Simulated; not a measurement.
# TaBr4F: one candidate of a structure search, part 2 of 2

Aim: relax a trial structure of TaBr4F and see where it ends.

DFT PBE, scalar-relativistic, plane waves, PAW. Earlier steps stand in the parts before.

### Step 5. Full relaxation

The end of the coarse run is made exact in the group found at a tolerance of 0.06 Å and reduced to its primitive cell.

Contents of input.yaml:

```yaml
crystal:
  lattice:
    - [0.0, 4.165884937, 4.165884937]
    - [4.165884937, 0.0, 4.165884937]
    - [4.165884937, 4.165884937, 0.0]
  atoms:
    - { symbol: Ta, position: [0.75, 0.75, 0.75], spin: 2.46 }
    - { symbol: Br, position: [0.8737587365, 0.3754137545, 0.3754137545] }
    - { symbol: Br, position: [0.3754137545, 0.3754137545, 0.8737587365] }
    - { symbol: Br, position: [0.3754137545, 0.8737587365, 0.3754137545] }
    - { symbol: Br, position: [0.3754137545, 0.3754137545, 0.3754137545] }
    - { symbol: F, position: [0.0, 0.0, 0.0] }
basis:
  ecutwfc: 420
kpoints:
  mp_grid: { grid: [8, 8, 8] }
hamiltonian:
  xc: pbe
scf:
  occupations: { method: gaussian, width: 0.1 }
output:
  forces: true
  stress: true
  eigenvalues: true
  populations: true
  write_density: true
  write_potential: true
  elf: true
  volumetric_format: npy
magnetization:
  spin_polarized: true
relax:
  adjacent_minimum: "off"
  f_tol: 0.01
  max_steps: 80
  cell: { stress_tol: 0.05 }
```

Started as:

```console
$ dft run input.yaml --threads 1 --pin off --max-ram 2560MiB --backend cpu --events-out ev --progress --plain --runs-dir out
```

What it wrote, shortened:

```text
Warning: RAYON_NUM_THREADS=1 ignored (pool sized by the plan → 1); use --threads N
[...]
Pseudopotentials: kind: paw
Pseudopotential: Ta, paw, valence charge 13, recommended cutoff 420 eV (normal), Ta.paw
Pseudopotential: Br, paw, valence charge 7, recommended cutoff 420 eV (normal), Br.paw
Pseudopotential: F, paw, valence charge 7, recommended cutoff 420 eV (normal), F.paw
Functional definition: PBE
[...]
Crystal: 6 atoms, lattice volume = 144.595 Å³
Basis set: ecut = 420 eV, 2741 PW (Γ), exchange–correlation on 80×80×80 points (8 copies of the dense FFT grid, shifted against one another)
Bands: 32, of which v1, the nominal top of the filled ones, is band 24 counted from 1 (23 counted from 0)
Symmetry: 24 space group operations
Space group: F-43m (ITA 216), of the structure as read, at distance tolerance 5.2e-5 Å
[...]
  cell:  # Å, volume = 145.1539 Å³
    - [-4.0762976263164716e-34, 4.171250261800496, 4.171250261800496]
    - [4.171250261800496, -4.8915571515797655e-33, 4.171250261800496]
    - [4.171250261800496, 4.171250261800496, -6.114446439474707e-33]
  atoms:
    - { symbol: Ta, position: [0.75, 0.75, 0.75] }
    - { symbol: Br, position: [0.873787047485685, 0.37540431750477166, 0.37540431750477166] }
    - { symbol: Br, position: [0.37540431750477166, 0.37540431750477166, 0.873787047485685] }
    - { symbol: Br, position: [0.37540431750477166, 0.873787047485685, 0.37540431750477166] }
    - { symbol: Br, position: [0.37540431750477166, 0.37540431750477166, 0.37540431750477166] }
    - { symbol: F, position: [-8.133042175328888e-22, -2.7110140584392814e-22, 8.1330421753282465e-22] }
--- Löwdin populations: 6 sites ---
  site symbol       q [e]    m [muB]
     0     Ta     11.9792     2.6832
     1     Br      7.0099    -0.0113
     2     Br      7.0099    -0.0113
     3     Br      7.0099    -0.0113
     4     Br      7.0099    -0.0113
     5      F      7.6764    -0.0475
  spilling = 0.006346 (of n_electrons = 48.000000)
```

It took 4.6 min on 1 thread of Intel Xeon at 2.50GHz (Skylake/Cascade Lake), shared host; peak memory 0.55 GiB.

Step by step:

| step | energy from step 1 (eV/cell) | largest force component (eV/Å) | pressure (GPa) | volume (Å³) |
| --- | --- | --- | --- | --- |
| 1 | 0.0000 | 0.0015 | 0.14 | 144.59 |
| 2 | 0.0001 | 0.0011 | -0.02 | 145.15 |
| 3 | -0.0002 | 0.0011 | -0.02 | 145.15 |

Step 1 is the start. Step 3 repeats the geometry before it on a plane-wave basis chosen anew for that cell, so its energy need not be comparable with the rows above.

Lengths and angles in the start's conventional setting:

|  | before | after | change |
| --- | --- | --- | --- |
| a (Å) | 8.332 | 8.343 | +0.1 % |
| b (Å) | 8.332 | 8.343 | +0.1 % |
| c (Å) | 8.332 | 8.343 | +0.1 % |
| volume (Å³/atom) | 24.10 | 24.19 | +0.4 % |
| shortest distance (Å) | 2.936 | 2.940 | +0.1 % |
| space group (0.01 Å) | F-43m | F-43m | same |

The run keeps the 24 symmetry operations of the start, so it could not have lowered the symmetry.

By site:

```tsv
atom	moment in the atom's sphere (μB)	Löwdin electrons
Ta1	2.25	11.98
Br2	-0.01	7.01
Br3	-0.01	7.01
Br4	-0.01	7.01
Br5	-0.01	7.01
F6	-0.04	7.68
```

The Löwdin counts miss 0.30 of the 48 electrons, which the atomic orbitals do not span, so they are no charges.

The maps below are laid out on this run's own conventional cell (a, b, c = 8.343, 8.343, 8.343 Å).

Density in a lattice plane of the grid's cell (edges 8.34 and 8.34 Å, at 0.125 of the third edge), which holds Br.

Ten even steps from ' ' (0.03 e/Å³) to '@' (1.15 e/Å³):
```
            ::++@@@@@@++::..  ..                
            --%%##--##@@--..                    
          ..--%%##--##@@==..        ..          
          ..::++@@@@@@**::      ..::::..        
  ..--==--::..::--==--..        ..::--::..      
::**@@@@@@++::..                  ..::::..      
==@@##--##%%--..                    ..        ..
--@@##--##%%--                                ..
::++@@@@@@++::                            ..  ..
..::--==--::          ......          ::--==--::
::..  ..                            ::++@@@@@@++
--..                                --%%##--##@@
==..        ..                    ..--%%##--##@@
::      ..::::..                  ..::++@@@@@@**
        ..::--::..        ..--==--::..::--==--..
          ..::::..      ::**@@@@@@++::..        
            ..        ..==@@##--##%%--..        
                      ..--@@##--##%%--          
                  ..  ..::++@@@@@@++::          
....          ::--==--::..::--==--::          ..
```
Columns run along the first of these edges and rows up along the second, over one cell in 24 and 20 even steps from the bottom left corner. Atoms in the plane (fractional): Br at (0.12, 0.62), Br at (0.62, 0.12), Br at (0.38, 0.88), Br at (0.88, 0.38).

ELF in the same plane.

Ten even steps from ' ' (0.00) to '@' (0.87):
```
==::..    ::##@@@@%%@@@@++..::------..      ..--
..        ==%%@@::  ::@@%%--............      ..
          --%%@@::  ::@@@@++......::........    
  ..::--....++@@@@##@@@@%%==....::::::::::..    
==##%%%%%%==::==%%%%%%##==::....::::--::::....::
%%@@@@##@@@@++....--::..      ..::::::::::....==
@@@@::  ::@@%%--              ......::::......++
%%@@::  ::@@%%==        ....      ............--
++@@@@%%@@@@##::    ..::==--..      ..------::..
::==%%@@@@%%==..    ::==++==::    ..==%%@@@@%%==
++..::------..      ..--==::..    ::##@@@@%%@@@@
%%--............      ....        ==%%@@::  ::@@
@@++......::........              --%%@@::  ::@@
%%==....::::::::::..      ..::--....++@@@@##@@@@
==::....::::--::::....::==##%%%%%%==::==%%%%%%##
      ..::::::::::....==%%@@@@##@@@@++....--::..
      ......::::......++@@@@::  ::@@%%--        
....      ............--%%@@::  ::@@%%==        
==--..      ..------::..++@@@@%%@@@@##::    ..::
++==::    ..==%%@@@@%%==::==%%@@@@%%==..    ::==
```
Columns run along the first of these edges and rows up along the second, over one cell in 24 and 20 even steps from the bottom left corner. Atoms in the plane (fractional): Br at (0.12, 0.62), Br at (0.62, 0.12), Br at (0.38, 0.88), Br at (0.88, 0.38).

Both are smooth fields of the valence electrons: close to the nuclei they are not physical.

Spin density (up less down) in a lattice plane of the grid's cell (edges 8.34 and 8.34 Å, at 0.125 of the third edge), which holds Br.

Values in e/Å³, 12 rows by 12 columns:
```
 0.00  0.00  0.00 -0.01 -0.03  0.02  0.00  0.00  0.02  0.02  0.01  0.00
 0.00  0.00  0.00  0.01  0.03 -0.03  0.00  0.02  0.06  0.10  0.06  0.01
 0.00 -0.01  0.01  0.00  0.01 -0.01  0.00  0.02  0.10  0.14  0.10  0.02
 0.00 -0.03  0.03  0.01  0.00  0.00  0.00  0.01  0.06  0.10  0.06  0.02
 0.00  0.02 -0.03 -0.01  0.00  0.00  0.00  0.00  0.01  0.02  0.02  0.00
 0.00  0.00  0.00  0.00  0.00  0.00  0.00  0.00  0.00  0.00  0.00  0.00
 0.00  0.00  0.02  0.02  0.01  0.00  0.00  0.00  0.00 -0.01 -0.03  0.02
 0.00  0.02  0.06  0.10  0.06  0.01  0.00  0.00  0.00  0.01  0.03 -0.03
 0.00  0.02  0.10  0.14  0.10  0.02  0.00 -0.01  0.01  0.00  0.01 -0.01
 0.00  0.01  0.06  0.10  0.06  0.02  0.00 -0.03  0.03  0.01  0.00  0.00
 0.00  0.00  0.01  0.02  0.02  0.00  0.00  0.02 -0.03 -0.01  0.00  0.00
 0.00  0.00  0.00  0.00  0.00  0.00  0.00  0.00  0.00  0.00  0.00  0.00
```
Columns run along the first of these edges and rows up along the second, over one cell in 12 and 12 even steps from the bottom left corner. Atoms in the plane (fractional): Br at (0.12, 0.62), Br at (0.62, 0.12), Br at (0.38, 0.88), Br at (0.88, 0.38).

Outside the cores ELF peaks at 0.90 in the shell around Br, 0.8 Å from Br; 0.82 in the shell around F, 0.6 Å from F.

### Step 6. Results

This closing draws on all 2 parts. Changes of volume or cell count from the first structure of part 1.

| quantity | value |
| --- | --- |
| symmetry at the end (tolerance 0.05 Å) | space group F-43m (No. 216) |
| conventional cell | a = 8.343 Å, b = 8.343 Å, c = 8.343 Å, α = 90.00°, β = 90.00°, γ = 90.00° |
| volume | 24.19 Å³/atom |
| energy over the elements (uncorrected; H, N, O, F and Cl as molecules) | +0.93 eV/atom |
| gap on the mesh | none (metal) |
| total moment | 2.64 μB/cell |

The space group F-43m (No. 216) is kept, and the volume per atom shrinks by 18.3 % from the first guess. With a positive formation energy it can't be a ground state. No finished test with a distortion of lower symmetry is shown, so the end may be a saddle point. The runs treat Ta without spin-orbit coupling. Other magnetic orders were not searched.
